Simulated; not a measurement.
# CH₅SSn radical: inputs that go wrong

3 inputs were typed for CH₅SSn radical. Each is run as it stands; the log then has to tell whether the result can be used.

Method: the settings change from run to run; program: unnamed code, Gaussian basis.

## 1. The relaxed structure

An earlier PBE0-D4 in a triple-zeta def2 set relaxation fixed the geometry. Sn takes a core potential in def2 sets; no spin-orbit term is included.

SMILES `C[S][SnH2]`, 8 atoms, charge 0, spin multiplicity 2.

Atoms are counted from 1 here; the program's logs count them from 0.

Bond lengths: C1–S2 1.815 Å, C1–H4 1.090 Å, C1–H5 1.090 Å, C1–H6 1.090 Å, S2–Sn3 2.402 Å, Sn3–H7 1.731 Å, Sn3–H8 1.723 Å. Angles: S2–C1–H4 111.2°, S2–C1–H5 111.4°, S2–C1–H6 106.6°, H4–C1–H5 109.9°, H4–C1–H6 108.6°, H5–C1–H6 108.8°, C1–S2–Sn3 100.8°, S2–Sn3–H7 106.1°, S2–Sn3–H8 104.6°, H7–Sn3–H8 110.0°.

Coordinates:

```xyz
8
CH5SSn
C    -0.67890    1.15549   -0.44260
S    -0.98125   -0.13039    0.80159
Sn    0.67073   -1.75872    0.17899
H    -0.97403    0.82015   -1.43637
H     0.36611    1.46480   -0.45016
H    -1.29684    2.00976   -0.16540
H     2.12733   -0.87250   -0.12093
H     0.85895   -2.74559    1.57908
```

## 2. Attempt 1

Input file in.yaml:

```yaml
crystal:
  periodic: [false, false, false]
  atoms:
    - {symbol: C, position_ang: [-0.678899, 1.155494, -0.442602]}
    - {symbol: S, position_ang: [-0.981253, -0.130389, 0.801592]}
    - {symbol: Sn, position_ang: [0.670733, -1.758718, 0.178994]}
    - {symbol: H, position_ang: [-0.974033, 0.820151, -1.436370]}
    - {symbol: H, position_ang: [0.366112, 1.464795, -0.450158]}
    - {symbol: H, position_ang: [-1.296840, 2.009761, -0.165405]}
    - {symbol: H, position_ang: [2.127326, -0.872502, -0.120933]}
    - {symbol: H, position_ang: [0.858954, -2.745592, 1.579082]}
basis:
  gaussian: {orbitals: def2-TZVP}
magnetization: {spin_polarized: true, initial_magnetization: 2}
hamiltonian: {xc: {name: HF}}
accuracy: high
output: {forces: true}
```

On the command line:

```console
$ dft run in.yaml --threads 4 --pin off --events-out ev --progress --plain --max-ram 10444MiB
```

The program printed:

```text
Error: a molecule whose nuclei and cores have a total charge of 49 cannot have a net charge of 0 together with 2 unpaired electrons
```

Run time: 0.05 s. Hardware: 4 threads of Arm Neoverse V2, shared host.

What is wrong: Refused before any calculation. The number of unpaired electrons doesn't fit the electron count. Cure: make charge and initial_magnetization agree: an even electron count takes an even number of unpaired electrons.

## 3. Attempt 2

Input file in.yaml:

```yaml
crystal:
  periodic: [false, false, false]
  atoms:
    - {symbol: C, position_ang: [-0.903273, 1.184053, -0.547279]}
    - {symbol: S, position_ang: [-1.061783, -0.026025, 0.670856]}
    - {symbol: Sn, position_ang: [0.860092, -1.569604, 0.170606]}
    - {symbol: H, position_ang: [-0.956628, 0.820670, -1.481283]}
    - {symbol: H, position_ang: [0.348349, 1.394276, -0.293458]}
    - {symbol: H, position_ang: [-1.122802, 1.958564, -0.232344]}
    - {symbol: H, position_ang: [2.015767, -0.543371, 0.022435]}
    - {symbol: H, position_ang: [0.677298, -2.595512, 1.700259]}
basis:
  gaussian: {orbitals: def2-mTZVP}
total_charge: 4
magnetization: {spin_polarized: true, initial_magnetization: 1}
hamiltonian: {xc: {name: r2SCAN50}}
scf: {lower_state_search: off}
```

The command is unchanged.

The program printed:

```text
Functional definition: r2SCAN50
  name "r2SCAN50"
  cite "Bursch, Neugebauer, Ehlert & Grimme, J. Chem. Phys. 156, 134105 (2022) doi:10.1063/5.0086040"
  cite "Furness, Kaplan, Ning, Perdew & Sun, J. Phys. Chem. Lett. 11, 8208 (2020) doi:10.1021/acs.jpclett.0c02405"
  cite "Furness, Kaplan, Ning, Perdew & Sun, J. Phys. Chem. Lett. 11, 9248 (2020) doi:10.1021/acs.jpclett.0c03077"
  parent r2scan
  parameter a = 0.5
  parameter k0 = 0.174
  parameter k1 = 0.065
  parameter a1 = 4.9479
  exchange = (1 - a)*r2scan_x(k0 = k0, k1 = k1, a1 = a1) + a*exact_x
  correlation = r2scan_c
these checks for a lower state are left out or cut short: stability, starts, cluster_reference, orbital_swaps, neighbouring_geometries, increment
980 factors; integrals over basis functions are off by at most 1.1e-3 eV
mean field evaluation 1: about -17653.8241 eV, gradient 8.5e1 eV
mean field evaluation 2: about -17317.8378 eV, gradient 1.6e2 eV
mean field evaluation 4: about -17697.9264 eV, gradient 3.2e1 eV
mean field evaluation 8: about -17708.1608 eV, gradient 1.3e0 eV
mean field evaluation 16: about -17708.6926 eV, gradient 2.6e-1 eV
mean field -17708.69730370 eV, -650.7826225247 hartree, gradient 1.5e-6 eV, S^2 1.307761; 0 other end points of the search recorded, 0 dependent functions left out
reference -17708.69731210 eV, -650.7826228337 hartree; 23, 22 occupied and 69, 70 virtual orbitals, 980 factors
Total energy: -17708.69731210 eV, -650.7826228337 hartree
Checks for a lower state left out: stability, starts, cluster_reference, orbital_swaps, neighbouring_geometries, increment
```

It took 2.8 s on 4 threads of Arm Neoverse V2, shared host.

Diagnosis: It ended without an error, which proves nothing about the input. The charge is far from anything that the molecule holds. Its coordinates are also moved off the relaxed structure (shortest distance 0.86 Å, against 1.09 Å), and have to be restored too. It asks for charge +4; the species has 0. Its energy belongs to another ion. To mend it, type the charge that the molecule really has.

## 4. Attempt 3

Input file in.yaml:

```yaml
crystal:
  periodic: [false, false, false]
  atoms:
    - {symbol: C, position_ang: [-0.883695, 1.279933, -0.407064]}
    - {symbol: S, position_ang: [-1.174335, 0.013920, 0.898970]}
    - {symbol: Sn, position_ang: [0.828014, -2.014187, 0.304606]}
    - {symbol: H, position_ang: [-1.196102, 0.765927, -1.506374]}
    - {symbol: H, position_ang: [0.300168, 1.598879, -0.602851]}
    - {symbol: H, position_ang: [-1.442005, 2.338582, -0.086686]}
    - {symbol: H, position_ang: [2.276070, -1.084542, -0.259268]}
    - {symbol: H, position_ang: [1.002257, -3.067487, 1.729972]}
basis:
  gaussian: {orbitals: def2-mTZVP}
magnetization: {spin_polarized: true, initial_magnetization: 1}
hamiltonian: {xc: {name: PBE0}, dispersion: d3bj, pseudopotentials: {relativity: none}}
accuracy: high
scf: {lower_state_search: full}
relax: {f_tol: 0.0001, max_steps: 1}
```

Same command.

The program printed:

```text
Functional definition: PBE0
  name "PBE0"
  cite "Adamo & Barone, J. Chem. Phys. 110, 6158 (1999) doi:10.1063/1.478522"
  cite "Perdew, Burke & Ernzerhof, Phys. Rev. Lett. 77, 3865 (1996) doi:10.1103/PhysRevLett.77.3865"
  parent pbe
  parameter a = 0.25
  parameter kappa = 0.804
  parameter beta = 0.06672455060314922
  exchange = (1 - a)*pbe_x(kappa = kappa, mu = beta*pi^2/3) + a*exact_x
  correlation = pbe_c(beta = beta)
2106 factors; integrals over basis functions are off by at most 2.3e-9 eV
mean field evaluation 1: about -17774.4423 eV, gradient 2.5e1 eV
mean field evaluation 2: about -17774.5218 eV, gradient 2.5e1 eV
mean field evaluation 4: about -17776.9881 eV, gradient 1.3e1 eV
mean field evaluation 8: about -17778.2701 eV, gradient 2.9e-1 eV
mean field evaluation 16: about -17778.2728 eV, gradient 1.1e-3 eV
mean field evaluation 32: about -17778.2728 eV, gradient 1.8e-7 eV
mean field evaluation 64: about -17772.2145 eV, gradient 2.8e1 eV
mean field evaluation 96: about -17778.2728 eV, gradient 1.7e-7 eV
mean field evaluation 128: about -17778.2728 eV, gradient 4.4e-6 eV
mean field evaluation 160: about -17778.2728 eV, gradient 1.4e-5 eV
mean field -17778.27283493 eV, -653.3394761374 hartree, gradient 4.2e-8 eV, S^2 0.759963; 6 other end points of the search recorded, 0 dependent functions left out
the calculation of the forces begins
reference -17778.27283831 eV, -653.3394762617 hartree; 25, 24 occupied and 67, 68 virtual orbitals, 2106 factors
relax step   1: F+E_penalty+E_count = -17778.42101732 eV  Δ(F+E_penalty+E_count) = +0.000e0 eV  max|allowed force component| = 3.055e0 eV/Å  Δτ_max = 0.0000 Å  (181 SCF iters, accepted)
Error: geometry relaxation did not converge after 1 steps: max|allowed force component| = 3.05e0 eV/Å (threshold 1.0e-4). Raise `relax.max_steps` over both its present limit and 1, loosen `relax.f_tol`, or start from a geometry closer to equilibrium. Where this run's directory can be resumed (`checkpoint.write`), a resume goes on for up to `relax.max_steps` more
```

It took 14 s on 4 threads of Arm Neoverse V2, shared host; peak memory 0.65 GiB.

**Diagnosis.** It stopped unconverged. The relaxation is allowed too few steps for its threshold. The start was also shaken off the relaxed geometry, so there is far to go. Its coordinates are also moved off the relaxed structure (shortest distance 1.24 Å, against 1.09 Å), and have to be restored too. Cure: raise relax.max_steps.

## 5. How the tries ended

```
attempt                level          ended                                                            cause    time
      1         HF/def2-TZVP        refused  the number of unpaired electrons doesn't fit the electron count  0.05 s
      2  r2SCAN50/def2-mTZVP      converged          the charge is far from anything that the molecule holds   2.8 s
      3      PBE0/def2-mTZVP  not converged        the relaxation is allowed too few steps for its threshold    14 s
```

**Reading.** 1 refused, 1 converged, 1 not converged. A refusal costs next to no computing time. The dangerous case is the input that converges on a wrong geometry, charge, spin, basis or grid: often only a look at the input shows it.
